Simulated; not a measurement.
# YbHgH2: from a guess to a relaxed structure, part 4 of 4

The task: take a trial cell of YbHgH2 to zero force and stress.

DFT PBE, scalar-relativistic, plane waves, PAW. Earlier steps stand in the parts before.

**5. Final relaxation**

The end of the coarse run is made exact in the group found at a tolerance of 0.06 Å and reduced to its primitive cell.

input.yaml reads:

```yaml
crystal:
  lattice:
    - [4.4723073299, 0.0, 0.0]
    - [0.0, 2.6502782058, 3.1615475791]
    - [0.0, -2.6502782058, 3.1615475791]
  atoms:
    - { symbol: Yb, position: [0.5, 0.5639592927, 0.5639592927] }
    - { symbol: Hg, position: [0.0, 0.0102023744, 0.0102023744] }
    - { symbol: H, position: [0.5, 0.5854719584, 0.0613673545] }
    - { symbol: H, position: [0.5, 0.0613673545, 0.5854719584] }
basis:
  ecutwfc: 420
kpoints:
  mp_grid: { grid: [10, 12, 12] }
hamiltonian:
  xc: pbe
scf:
  occupations: { method: gaussian, width: 0.1 }
output:
  forces: true
  stress: true
  eigenvalues: true
relax:
  adjacent_minimum: "off"
  f_tol: 0.01
  max_steps: 80
  cell: { stress_tol: 0.05 }
```

Run with:

```sh
> dft run input.yaml --threads 1 --pin off --max-ram 2560MiB --backend cpu --events-out ev --progress --plain --runs-dir out
```

What it wrote:

```text
Warning: RAYON_NUM_THREADS=1 ignored (pool sized by the plan → 1); use --threads N
Engine: dft, aarch64-unknown-linux-gnu
Pseudopotentials: kind: paw
Pseudopotential: Yb, paw, valence charge 24, recommended cutoff 420 eV (normal), Yb.paw
Pseudopotential: Hg, paw, valence charge 20, recommended cutoff 420 eV (normal), Hg.paw
Pseudopotential: H, paw, valence charge 1, recommended cutoff 420 eV (normal), H.paw
Functional definition: PBE
  parameter kappa = 0.804
  parameter beta = 0.06672455060314922
  exchange = pbe_x(kappa = kappa, mu = beta*pi^2/3)
  correlation = pbe_c(beta = beta)
Crystal: 4 atoms, lattice volume = 74.947 Å³
Basis set: ecut = 420 eV, 1453 PW (Γ), exchange–correlation on 60×60×60 points (8 copies of the dense FFT grid, shifted against one another)
Bands: 28, of which v1, the nominal top of the filled ones, is band 23 counted from 1 (22 counted from 0)
Symmetry: 4 space group operations
Space group: Amm2 (ITA 38), of the structure as read, at distance tolerance 4.2e-5 Å
k-points: 258 of 1440 (time reversal used)
Non-local potential: Yb, projectors of the file, l = 0: 3, l = 1: 2, l = 2: 2, l = 3: 3
Non-local potential: Hg, projectors of the file, l = 0: 3, l = 1: 2, l = 2: 2, l = 3: 1
Non-local potential: H, projectors of the file, l = 0: 2, l = 1: 1
PAW form: soft (Blöchl's): semilocal exchange-correlation on the pseudo side does not see the compensation charge
PAW one-centre angular grid: Yb, 590 points (default); XC on 64 Gauss nodes
PAW one-centre angular grid: Hg, 590 points (default); XC on 64 Gauss nodes
PAW one-centre angular grid: H, 110 points (default); XC on 64 Gauss nodes
Initial density: superposition of atomic densities (neutral atoms: chi_scale 0, normalization atom), corrected by the library's trained network
Initial wavefunctions: pseudopotential atomic-orbital guess
Functional: x = pbe(κ = 0.804, μ = 0.2195149727645171), c = pbe(β = 0.06672455060314922)
SCF iter   1: F=—  HF=-27640.520358 eV  |F-HF|=—  |Δ(HF+E_count)|=         —  Δρ=2.64e-2  dr2=5.30e-1  ethr=1.77e-3  ⟨swp⟩=5.6  Hψ=34168  notcnv=0
preconditioner: auto → LDOS  [metal: Δε(μ)=0.014 eV  Ē_g=9.750 eV  σ=0.100 eV  W_gap=0.08  n_scr=22 (ndim 8)  ℏωp=25.7 eV  f_vac=0.014  D(μ)=0.91/eV (n_scr^D=2)  β→1.0]
SCF iter   2: F=—  HF=-27641.453898 eV  |F-HF|=—  |Δ(HF+E_count)|=   9.34e-1  Δρ=1.74e-1  dr2=2.10e1  ethr=1.15e-3  ⟨swp⟩=4.6  Hψ=16885  notcnv=0  defer=310  recentre
SCF iter   3: F=—  HF=-27640.511517 eV  |F-HF|=—  |Δ(HF+E_count)|=   9.42e-1  Δρ=2.41e-2  dr2=4.36e-1  ethr=1.15e-3  ⟨swp⟩=3.0  Hψ=16425  notcnv=0  defer=1
SCF iter   4: F=—  HF=-27640.475294 eV  |F-HF|=—  |Δ(HF+E_count)|=   3.62e-2  Δρ=1.21e-2  dr2=1.17e-1  ethr=9.48e-4  ⟨swp⟩=1.6  Hψ=9912  notcnv=0  defer=26
SCF iter   5: F=—  HF=-27640.467939 eV  |F-HF|=—  |Δ(HF+E_count)|=   7.35e-3  Δρ=7.89e-3  dr2=4.75e-2  ethr=2.55e-4  ⟨swp⟩=1.8  Hψ=7274  notcnv=0  defer=26
SCF iter   6: F=—  HF=-27640.463713 eV  |F-HF|=—  |Δ(HF+E_count)|=   4.23e-3  Δρ=1.25e-3  dr2=9.27e-4  ethr=1.03e-4  ⟨swp⟩=1.8  Hψ=10028  notcnv=0  defer=26
SCF iter   7: F=—  HF=-27640.463556 eV  |F-HF|=—  |Δ(HF+E_count)|=   1.57e-4  Δρ=1.89e-3  dr2=2.54e-3  ethr=2.02e-6  ⟨swp⟩=2.0  Hψ=12810  notcnv=0  defer=34
SCF iter   8: F=—  HF=-27640.463506 eV  |F-HF|=—  |Δ(HF+E_count)|=   5.05e-5  Δρ=1.22e-3  dr2=1.07e-3  ethr=2.02e-6  ⟨swp⟩=1.1  Hψ=7129  notcnv=0  defer=37
SCF iter   9: F=—  HF=-27640.463477 eV  |F-HF|=—  |Δ(HF+E_count)|=   2.90e-5  Δρ=1.14e-3  dr2=9.43e-4  ethr=2.02e-6  ⟨swp⟩=1.0  Hψ=7150  notcnv=0  defer=41
SCF iter  10: F=—  HF=-27640.463408 eV  |F-HF|=—  |Δ(HF+E_count)|=   6.93e-5  Δρ=1.44e-4  dr2=1.78e-5  ethr=2.02e-6  ⟨swp⟩=1.0  Hψ=7261  notcnv=0  defer=49
SCF iter  11: F=—  HF=-27640.463386 eV  |F-HF|=—  |Δ(HF+E_count)|=   2.13e-5  Δρ=5.43e-5  dr2=2.12e-6  ethr=3.86e-8  ⟨swp⟩=2.1  Hψ=12952  notcnv=0  defer=115
SCF iter  12: F=—  HF=-27640.463386 eV  |F-HF|=—  |Δ(HF+E_count)|=   7.09e-8  Δρ=2.58e-5  dr2=4.81e-7  ethr=4.61e-9  ⟨swp⟩=2.2  Hψ=11302  notcnv=0  defer=115
SCF iter  13: F=-27640.463386 eV  HF=-27640.463386 eV  |F-HF|=7.70e-8  |Δ(HF+E_count)|=   3.88e-8  Δρ=1.03e-5  dr2=7.48e-8  ethr=2.17e-10  ⟨swp⟩=8.7  Hψ=43674  notcnv=0
SCF 1 converged in 13 iterations: F = -27640.463386 eV  dr2 = 7.48e-8
relax step   1: F+E_penalty+E_count = -27640.46338614 eV  Δ(F+E_penalty+E_count) = +0.000e0 eV  max|allowed force component| = 1.615e-2 eV/Å  Δτ_max = 0.0000 Å  P = +0.028 GPa  Ω = 74.947 Å³  (13 SCF iters, dr2 threshold 1.00e-7 eV, accepted)
Crystal: 4 atoms, lattice volume = 75.043 Å³
Basis set: ecut = 420 eV, 1461 PW (Γ), exchange–correlation on 60×60×60 points (8 copies of the dense FFT grid, shifted against one another)
Initial density: handed on by an earlier stage of this run
Initial wavefunctions: those handed on with the density
iter 1 solved again at ethr=3.23e-7 eV; its pass at ethr=3.10e-3 eV (dr2=1.48e-4 eV) is discarded
SCF iter   1: F=—  HF=-27640.463496 eV  |F-HF|=—  |Δ(HF+E_count)|=         —  Δρ=4.89e-4  dr2=1.41e-4  ethr=3.23e-7  ⟨swp⟩=2.9  Hψ=36797  notcnv=0
preconditioner: auto → LDOS  [metal: Δε(μ)=0.014 eV  Ē_g=9.615 eV  σ=0.100 eV  W_gap=0.08  n_scr=22 (ndim 8)  ℏωp=25.7 eV  f_vac=0.026  D(μ)=2.36/eV (n_scr^D=18)  β→1.0]
SCF iter   2: F=—  HF=-27640.463539 eV  |F-HF|=—  |Δ(HF+E_count)|=   4.31e-5  Δρ=7.88e-4  dr2=4.15e-4  ethr=3.06e-7  ⟨swp⟩=2.0  Hψ=12270  notcnv=0  recentre
SCF iter   3: F=—  HF=-27640.463483 eV  |F-HF|=—  |Δ(HF+E_count)|=   5.58e-5  Δρ=3.04e-4  dr2=6.03e-5  ethr=3.06e-7  ⟨swp⟩=2.0  Hψ=12382  notcnv=0
SCF iter   4: F=—  HF=-27640.463457 eV  |F-HF|=—  |Δ(HF+E_count)|=   2.60e-5  Δρ=5.34e-5  dr2=2.13e-6  ethr=1.31e-7  ⟨swp⟩=1.2  Hψ=7310  notcnv=0
SCF iter   5: F=—  HF=-27640.463458 eV  |F-HF|=—  |Δ(HF+E_count)|=   5.97e-7  Δρ=5.82e-5  dr2=2.59e-6  ethr=4.63e-9  ⟨swp⟩=2.0  Hψ=13049  notcnv=0
SCF iter   6: F=—  HF=-27640.463458 eV  |F-HF|=—  |Δ(HF+E_count)|=   9.62e-8  Δρ=3.33e-5  dr2=7.72e-7  ethr=4.63e-9  ⟨swp⟩=2.0  Hψ=9231  notcnv=0
SCF iter   7: F=—  HF=-27640.463458 eV  |F-HF|=—  |Δ(HF+E_count)|=   3.34e-8  Δρ=1.63e-5  dr2=1.91e-7  ethr=1.68e-9  ⟨swp⟩=1.2  Hψ=7273  notcnv=0
SCF iter   8: F=—  HF=-27640.463458 eV  |F-HF|=—  |Δ(HF+E_count)|=   8.96e-9  Δρ=4.80e-6  dr2=1.89e-8  ethr=4.16e-10  ⟨swp⟩=1.3  Hψ=7306  notcnv=0
SCF iter   9: F=-27640.463458 eV  HF=-27640.463458 eV  |F-HF|=1.46e-11  |Δ(HF+E_count)|=  7.31e-10  Δρ=7.45e-7  dr2=4.47e-10  ethr=3.54e-11  ⟨swp⟩=5.5  Hψ=33278  notcnv=0
SCF 2 converged in 9 iterations: F = -27640.463458 eV  dr2 = 4.47e-10
relax step   2: F+E_penalty+E_count = -27640.46345775 eV  Δ(F+E_penalty+E_count) = -7.161e-5 eV  max|allowed force component| = 1.605e-2 eV/Å  Δτ_max = 0.0094 Å  P = +0.010 GPa  Ω = 75.043 Å³  energy of the carried Pulay correction = -5.317e-5 eV  (9 SCF iters, dr2 threshold 1.63e-8 eV, accepted)
Crystal: 4 atoms, lattice volume = 75.165 Å³
Basis set: ecut = 420 eV, 1469 PW (Γ), exchange–correlation on 60×60×60 points (8 copies of the dense FFT grid, shifted against one another)
iter 1 solved again at ethr=1.25e-6 eV; its pass at ethr=3.10e-3 eV (dr2=5.75e-4 eV) is discarded
SCF iter   1: F=—  HF=-27640.463689 eV  |F-HF|=—  |Δ(HF+E_count)|=         —  Δρ=8.88e-4  dr2=5.34e-4  ethr=1.25e-6  ⟨swp⟩=2.1  Hψ=35710  notcnv=0
preconditioner: auto → LDOS  [metal: Δε(μ)=0.011 eV  Ē_g=9.613 eV  σ=0.100 eV  W_gap=0.06  n_scr=22 (ndim 8)  ℏωp=25.7 eV  f_vac=0.028  D(μ)=2.36/eV (n_scr^D=18)  β→1.0]
SCF iter   2: F=—  HF=-27640.463799 eV  |F-HF|=—  |Δ(HF+E_count)|=   1.10e-4  Δρ=1.20e-3  dr2=1.04e-3  ethr=1.16e-6  ⟨swp⟩=2.1  Hψ=12780  notcnv=0  recentre
SCF iter   3: F=—  HF=-27640.463584 eV  |F-HF|=—  |Δ(HF+E_count)|=   2.15e-4  Δρ=3.79e-4  dr2=9.52e-5  ethr=1.16e-6  ⟨swp⟩=2.0  Hψ=13093  notcnv=0
SCF iter   4: F=—  HF=-27640.463549 eV  |F-HF|=—  |Δ(HF+E_count)|=   3.53e-5  Δρ=1.60e-4  dr2=1.72e-5  ethr=2.07e-7  ⟨swp⟩=2.4  Hψ=11630  notcnv=0
SCF iter   5: F=—  HF=-27640.463543 eV  |F-HF|=—  |Δ(HF+E_count)|=   5.80e-6  Δρ=6.92e-5  dr2=3.43e-6  ethr=3.75e-8  ⟨swp⟩=2.0  Hψ=11019  notcnv=0
SCF iter   6: F=—  HF=-27640.463544 eV  |F-HF|=—  |Δ(HF+E_count)|=   9.08e-7  Δρ=4.72e-5  dr2=1.61e-6  ethr=7.46e-9  ⟨swp⟩=2.0  Hψ=10846  notcnv=0
SCF iter   7: F=—  HF=-27640.463544 eV  |F-HF|=—  |Δ(HF+E_count)|=   5.65e-9  Δρ=4.04e-5  dr2=1.16e-6  ethr=3.50e-9  ⟨swp⟩=1.1  Hψ=7273  notcnv=0
SCF iter   8: F=—  HF=-27640.463544 eV  |F-HF|=—  |Δ(HF+E_count)|=   5.73e-8  Δρ=1.34e-5  dr2=1.32e-7  ethr=2.53e-9  ⟨swp⟩=1.1  Hψ=7252  notcnv=0
SCF iter   9: F=-27640.463544 eV  HF=-27640.463544 eV  |F-HF|=1.29e-9  |Δ(HF+E_count)|=   6.27e-9  Δρ=1.04e-6  dr2=9.61e-10  ethr=3.50e-11  ⟨swp⟩=5.0  Hψ=36161  notcnv=0
SCF 3 converged in 9 iterations: F = -27640.463544 eV  dr2 = 9.61e-10
relax step   3: F+E_penalty+E_count = -27640.46354398 eV  Δ(F+E_penalty+E_count) = -8.623e-5 eV  max|allowed force component| = 5.233e-3 eV/Å  Δτ_max = 0.0201 Å  P = +0.005 GPa  Ω = 75.165 Å³  energy of the carried Pulay correction = -1.207e-4 eV  (9 SCF iters, dr2 threshold 1.61e-8 eV, accepted)
Crystal: 4 atoms, lattice volume = 75.242 Å³
Basis set: ecut = 420 eV, 1477 PW (Γ), exchange–correlation on 60×60×60 points (8 copies of the dense FFT grid, shifted against one another)
iter 1 solved again at ethr=2.25e-7 eV; its pass at ethr=3.10e-3 eV (dr2=1.04e-4 eV) is discarded
SCF iter   1: F=—  HF=-27640.463593 eV  |F-HF|=—  |Δ(HF+E_count)|=         —  Δρ=3.91e-4  dr2=1.01e-4  ethr=2.25e-7  ⟨swp⟩=3.1  Hψ=39432  notcnv=0
preconditioner: auto → LDOS  [metal: Δε(μ)=0.012 eV  Ē_g=9.611 eV  σ=0.100 eV  W_gap=0.07  n_scr=22 (ndim 8)  ℏωp=25.7 eV  f_vac=0.028  D(μ)=2.37/eV (n_scr^D=18)  β→1.0]
SCF iter   2: F=—  HF=-27640.463573 eV  |F-HF|=—  |Δ(HF+E_count)|=   2.00e-5  Δρ=1.89e-4  dr2=2.39e-5  ethr=2.20e-7  ⟨swp⟩=2.1  Hψ=10838  notcnv=0
SCF iter   3: F=—  HF=-27640.463557 eV  |F-HF|=—  |Δ(HF+E_count)|=   1.67e-5  Δρ=4.10e-4  dr2=1.14e-4  ethr=5.19e-8  ⟨swp⟩=2.0  Hψ=12420  notcnv=0
SCF iter   4: F=—  HF=-27640.463547 eV  |F-HF|=—  |Δ(HF+E_count)|=   9.99e-6  Δρ=7.43e-5  dr2=4.01e-6  ethr=5.19e-8  ⟨swp⟩=2.0  Hψ=10009  notcnv=0
SCF iter   5: F=—  HF=-27640.463543 eV  |F-HF|=—  |Δ(HF+E_count)|=   4.06e-6  Δρ=1.59e-5  dr2=1.99e-7  ethr=8.71e-9  ⟨swp⟩=2.7  Hψ=12705  notcnv=0
SCF iter   6: F=—  HF=-27640.463543 eV  |F-HF|=—  |Δ(HF+E_count)|=   1.06e-8  Δρ=1.66e-5  dr2=2.02e-7  ethr=4.33e-10  ⟨swp⟩=2.0  Hψ=12210  notcnv=0
SCF iter   7: F=—  HF=-27640.463543 eV  |F-HF|=—  |Δ(HF+E_count)|=   6.28e-9  Δρ=9.27e-6  dr2=6.50e-8  ethr=4.33e-10  ⟨swp⟩=1.3  Hψ=7308  notcnv=0
SCF iter   8: F=—  HF=-27640.463543 eV  |F-HF|=—  |Δ(HF+E_count)|=   3.81e-9  Δρ=3.23e-6  dr2=8.22e-9  ethr=1.41e-10  ⟨swp⟩=1.7  Hψ=7734  notcnv=0
SCF iter   9: F=—  HF=-27640.463543 eV  |F-HF|=—  |Δ(HF+E_count)|=  5.09e-10  Δρ=1.05e-6  dr2=7.34e-10  ethr=1.79e-11  ⟨swp⟩=2.1  Hψ=9952  notcnv=0
SCF iter  10: F=—  HF=-27640.463543 eV  |F-HF|=—  |Δ(HF+E_count)|=  3.27e-11  Δρ=5.17e-7  dr2=1.97e-10  ethr=1.60e-12  ⟨swp⟩=1.8  Hψ=10051  notcnv=0
SCF iter  11: F=—  HF=-27640.463543 eV  |F-HF|=—  |Δ(HF+E_count)|=  1.82e-11  Δρ=6.69e-7  dr2=3.42e-10  ethr=1.00e-12  ⟨swp⟩=1.2  Hψ=7324  notcnv=0
SCF iter  12: F=-27640.463543 eV  HF=-27640.463543 eV  |F-HF|=2.55e-11  |Δ(HF+E_count)|=  1.82e-11  Δρ=1.70e-7  dr2=2.26e-11  ethr=1.00e-12  ⟨swp⟩=4.5  Hψ=33842  notcnv=0
SCF 4 converged in 12 iterations: F = -27640.463543 eV  dr2 = 2.26e-11
relax step   4: F+E_penalty+E_count = -27640.46354259 eV  Δ(F+E_penalty+E_count) = +1.386e-6 eV  max|allowed force component| = 1.131e-3 eV/Å  Δτ_max = 0.0085 Å  P = +0.002 GPa  Ω = 75.242 Å³  energy of the carried Pulay correction = -1.631e-4 eV  (12 SCF iters, accepted)
Initial wavefunctions: pseudopotential atomic-orbital guess (no wavefunctions were taken with the density)
iter 1 solved again at ethr=8.93e-9 eV; its pass at ethr=3.10e-3 eV (dr2=4.11e-6 eV) is discarded
SCF iter   1: F=—  HF=-27640.463568 eV  |F-HF|=—  |Δ(HF+E_count)|=         —  Δρ=1.13e-4  dr2=2.67e-7  ethr=8.93e-9  ⟨swp⟩=4.4  Hψ=62247  notcnv=0
preconditioner: auto → LDOS  [metal: Δε(μ)=0.013 eV  Ē_g=9.611 eV  σ=0.100 eV  W_gap=0.07  n_scr=22 (ndim 8)  ℏωp=25.7 eV  f_vac=0.028  D(μ)=2.36/eV (n_scr^D=18)  β→1.0]
SCF iter   2: F=—  HF=-27640.463708 eV  |F-HF|=—  |Δ(HF+E_count)|=   1.40e-4  Δρ=3.59e-5  dr2=9.50e-7  ethr=5.80e-10  ⟨swp⟩=2.0  Hψ=12642  notcnv=0
SCF iter   3: F=—  HF=-27640.463708 eV  |F-HF|=—  |Δ(HF+E_count)|=   3.33e-8  Δρ=2.51e-5  dr2=4.10e-7  ethr=5.80e-10  ⟨swp⟩=2.0  Hψ=9323  notcnv=0
SCF iter   4: F=—  HF=-27640.463708 eV  |F-HF|=—  |Δ(HF+E_count)|=   3.41e-8  Δρ=8.20e-7  dr2=3.92e-10  ethr=5.80e-10  ⟨swp⟩=2.0  Hψ=8863  notcnv=0
SCF iter   5: F=—  HF=-27640.463708 eV  |F-HF|=—  |Δ(HF+E_count)|=  1.67e-10  Δρ=3.69e-6  dr2=9.64e-9  ethr=1.00e-12  ⟨swp⟩=3.2  Hψ=17030  notcnv=0
SCF iter   6: F=—  HF=-27640.463708 eV  |F-HF|=—  |Δ(HF+E_count)|=  9.50e-10  Δρ=2.54e-6  dr2=4.53e-9  ethr=1.00e-12  ⟨swp⟩=2.0  Hψ=11791  notcnv=0
SCF iter   7: F=—  HF=-27640.463708 eV  |F-HF|=—  |Δ(HF+E_count)|=  1.60e-10  Δρ=3.63e-7  dr2=9.90e-11  ethr=1.00e-12  ⟨swp⟩=2.0  Hψ=9075  notcnv=0
SCF iter   8: F=—  HF=-27640.463708 eV  |F-HF|=—  |Δ(HF+E_count)|=  7.28e-11  Δρ=2.63e-7  dr2=4.88e-11  ethr=1.00e-12  ⟨swp⟩=5.7  Hψ=33601  notcnv=0
SCF iter   9: F=-27640.463708 eV  HF=-27640.463708 eV  |F-HF|=2.18e-11  |Δ(HF+E_count)|=    0.00e0  Δρ=1.64e-7  dr2=1.94e-11  ethr=1.00e-12  ⟨swp⟩=4.4  Hψ=25076  notcnv=0
SCF 5 converged in 9 iterations: F = -27640.463708 eV  dr2 = 1.94e-11
relax step   5: F+E_penalty+E_count = -27640.46370806 eV  Δ(F+E_penalty+E_count) = -1.655e-4 eV  max|allowed force component| = 1.136e-3 eV/Å  Δτ_max = 0.0000 Å  P = +0.003 GPa  Ω = 75.242 Å³  stress off target by 2.06e-2 GPa  SCF on the basis re-selected at this cell (its energy is not comparable with the rows above)  (9 SCF iters)
basis re-selected at this cell: Δ(F+E_penalty+E_count) = -1.655e-4 eV, ΔP = +0.001 GPa vs the last step (what re-selecting the basis moved, of the pressure what is left beyond the Pulay correction that the steps carried, after the strain that the cell walked since its last selection, with what the two solves' SCF thresholds leave and, on support functions, any second-order correction that the steps lacked; it is no measure of the basis error at this ecutwfc). This SCF's stress stands 2.06e-2 GPa from its target on what of the cell is left free (relax.cell.stress_tol is 5.00e-2 GPa) and its largest allowed force component is 1.14e-3 eV/Å (relax.f_tol is 1.00e-2 eV/Å): within both
SCF converged after 9 iterations
Free energy (F): -27640.463708 eV
Harris-Foulkes:  -27640.463708 eV  (|F-HF|=2.18e-11)
Internal energy: -27640.451884 eV  (E = F + TS)
E sigma→0 (E₀):  -27640.457796 eV
Entropy (-TS):   -0.011824 eV (-2.956 meV/atom)
Fermi energy:    9.129147 eV
--- Per-component energies (eV) ---
  E_band       = -524.246632
  E_kinetic    = 989.260988
  E_local      = -9569.985344  (includes V_loc(G=0)·N_el)
  E_nonlocal   = 618.641146
  E_hartree    = 4125.237196
  E_xc         = -403.122935
  E_vxc        = -490.544890  (∫ρ·V_xc dr)
  E_paw        = -17296.489543  (= ΣΔE_a)
  E_vpaw       = -322.090969  (= ΣTr[D̂ρ^β])
  E_aug_tail   = -0.001523  (compensation charges beyond the density's cutoff)
  E_ewald      = -6103.991869
  E_smearing   = -0.011824  (= −TS)
  E_closure    = -0.000000  (closes the sum)
  Σ components = -27640.463708   (vs F -27640.463708, Δ=0.00e0)
--- Forces (eV/Å), atoms counted from 1 ---
  atom   1  Yb    -0.00000000     0.00000000    -0.00113639
  atom   2  Hg    -0.00000000     0.00000000     0.00024423
  atom   3  H     -0.00000000    -0.00021987     0.00044605
  atom   4  H     -0.00000000     0.00021987     0.00044605
  max |Σ_I F_I| component: 5.82e-8 eV/Å
--- Stress (GPa, compression-positive) ---
        0.016908      -0.000000       0.000000
       -0.000000      -0.020603       0.000000
        0.000000       0.000000       0.013815
  P = ⅓ Tr σ = 0.0034 GPa (0.034 kbar)
--- Band table (eV; the first three rows and the last of 258) ---
  k-point 0: bands = ["-105.6027", "-54.0783", "-54.0407", "-54.0118", "-42.2173", "-14.6869", "-14.4839", "-14.4221", "1.9700", "2.2931", "2.4182", "2.5148", "2.5548", "2.6415", "6.0827", "7.4904", "8.7955", "8.7977", "8.8037", "8.8151", "8.8476", "8.8801", "8.8907", "11.8569", "12.3509", "13.3827", "13.5225", "13.9902"]
  k-point 1: bands = ["-105.6027", "-54.0783", "-54.0407", "-54.0118", "-42.2172", "-14.6865", "-14.4873", "-14.4260", "2.0339", "2.3045", "2.4355", "2.5140", "2.5537", "2.6380", "6.0896", "7.5151", "8.7990", "8.8045", "8.8049", "8.8174", "8.8504", "8.8803", "8.8909", "11.7744", "11.8075", "13.1876", "14.0266", "14.0369"]
  k-point 2: bands = ["-105.6027", "-54.0783", "-54.0407", "-54.0118", "-42.2169", "-14.6856", "-14.4989", "-14.4343", "2.1946", "2.3308", "2.4907", "2.5110", "2.5764", "2.6294", "6.0728", "7.6059", "8.8045", "8.8065", "8.8236", "8.8240", "8.8699", "8.8816", "8.8915", "10.9438", "11.5751", "12.9131", "14.0570", "14.5438"]
  k-point 257: bands = ["-105.6027", "-54.0786", "-54.0411", "-54.0118", "-42.2137", "-14.6986", "-14.5652", "-14.5434", "2.3570", "2.3692", "2.3868", "2.7052", "2.7230", "6.4721", "6.7048", "7.5813", "8.8123", "8.8349", "8.8547", "8.8568", "8.8931", "8.9035", "9.0695", "9.3269", "9.3664", "9.4735", "13.0282", "13.3364"]
--- Relaxed structure (4 steps of the walk, 4 accepted, 1 SCFs on fresh bases) ---
  F+E_penalty+E_count = -27640.46370806 eV   max|allowed force component| = 1.136e-3 eV/Å   (the final SCF, on the basis selected at the relaxed cell)
  cell:  # Å, volume = 75.2423 Å³
    - [4.486066008435704, -1.3537842412929068e-19, -8.428490534989512e-19]
    - [-6.760487704921091e-19, 2.6517234094359665, 3.1625547513691585]
    - [-5.155989353000226e-19, -2.6517234094359665, 3.1625547513691585]
  atoms:
    - { symbol: Yb, position: [0.5000000000000001, 0.5665242119190236, 0.5665242119190236] }
    - { symbol: Hg, position: [4.723207502314182e-19, 0.004184283908805564, 0.004184283908805564] }
    - { symbol: H, position: [0.5000000000000001, 0.5863134407320524, 0.06397904344011884] }
    - { symbol: H, position: [0.5000000000000001, 0.06397904344011884, 0.5863134407320524] }
```

Run time: 6.4 min. Hardware: 1 thread of Arm Neoverse V1, shared host; peak memory 0.76 GiB.

The steps of the relaxation:

| step | E - E(step 1) (eV/cell) | largest force component (eV/Å) | pressure (GPa) | volume (Å³) |
| --- | --- | --- | --- | --- |
| 1 | 0.0000 | 0.0162 | 0.03 | 74.95 |
| 2 | -0.0001 | 0.0161 | 0.01 | 75.04 |
| 3 | -0.0002 | 0.0052 | 0.01 | 75.17 |
| 4 | -0.0002 | 0.0011 | 0.00 | 75.24 |
| 5 | -0.0003 | 0.0011 | 0.00 | 75.24 |

Step 1 is the start. Step 5 repeats the geometry before it on a plane-wave basis chosen anew for that cell, so its energy need not be comparable with the rows above.

Lengths and angles in the start's conventional setting:

|  | before | after | change |
| --- | --- | --- | --- |
| a (Å) | 4.472 | 4.486 | +0.3 % |
| b (Å) | 5.301 | 5.303 | +0.1 % |
| c (Å) | 6.323 | 6.325 | 0.0 % |
| volume (Å³/atom) | 18.74 | 18.81 | +0.4 % |
| shortest distance (Å) | 2.060 | 2.061 | +0.1 % |
| space group (0.01 Å) | Amm2 | Amm2 | same |

The run keeps the 4 symmetry operations of the start, so it could not have lowered the symmetry.

**6. Results**

The summary covers parts 1 to 4. Changes of volume or cell count from the first structure of part 1.

| quantity | value |
| --- | --- |
| symmetry at the end (tolerance 0.05 Å) | space group Amm2 (No. 38) |
| conventional cell | a = 4.486 Å, b = 5.303 Å, c = 6.325 Å, α = 90.00°, β = 90.00°, γ = 90.00° |
| volume | 18.81 Å³/atom |
| energy over the elements (uncorrected; H, N, O, F and Cl as molecules) | -0.06 eV/atom |
| gap on the mesh | none (metal) |

The space group Amm2 (No. 38) is kept, and the volume per atom grows by 40.8 % from the first guess. It lies below the elements, which doesn't yet make it stable: competing phases were not computed in this session. No finished test with a distortion of lower symmetry is shown, so the end may be a saddle point. Spin-orbit coupling is left out for Hg, Yb. Where the f shell of Ce or Yb is open, it has no Hubbard U here, which places its levels poorly. Other magnetic orders were not searched.
